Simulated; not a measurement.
ZrIn3: the effect of target pressure

ZrIn3:

```xyz
4
Lattice="-2.1315 2.1315 4.9351 2.1315 -2.1315 4.9351 2.1315 2.1315 -4.9351" Properties=species:S:1:pos:R:3 pbc="T T T"
In    0.0000    0.0000    4.9351
In    0.0000    2.1315    2.4676
In    2.1315    0.0000    2.4676
Zr    0.0000    0.0000    0.0000
```

The cell comes from a database or a generator and needn't be the stable form of this composition.

Alike in all runs:

```yaml
Program: an electronic-structure code
Task: relaxation of cell and atoms
Functional: r2SCAN
Potentials_or_basis: built-in PAW
Cutoff: "500 eV (not typed: the program's choice for these potentials)"
k_mesh: 9 × 9 × 9
Occupations: fermi-dirac, width 0.05 eV
Spin: no spin polarisation
```

Each run relaxes the cell or the atoms first.

Task: One run gave: relaxed volume 22.38 Å³/atom. Which target pressure did it use?
A. 30 GPa
B. 2 GPa
C. 20 GPa
D. 10 GPa
E. 0 GPa

Result: E.

```tsv
target pressure	relaxed volume (Å³/atom)
0 GPa	22.38
2 GPa	21.88
5 GPa	21.24
10 GPa	20.37
20 GPa	19.05
30 GPa	18.06
```

Caveats: the plane-wave basis is chosen anew once the cell has moved, so the energies of steps on either side of that aren't comparable; the PAW data sets come from PBE, with cores solved anew for the run's functional, which leaves a small shift of forces and pressure; the volume moved by over 15 % (some runs).

Cost: 6 timed runs behind this (r2SCAN cell relaxation; inputs of 4 atoms) took 66 s to 1.9 min of wall time each (median 92 s), on 2 threads of Arm Neoverse V1. Launch command: `dft run input.yaml --threads 2 --pin off --max-ram 5632MiB --backend cpu --events-out ev --progress --plain --runs-dir out`. The hosts were shared, so the times are rough. The program was a development build.
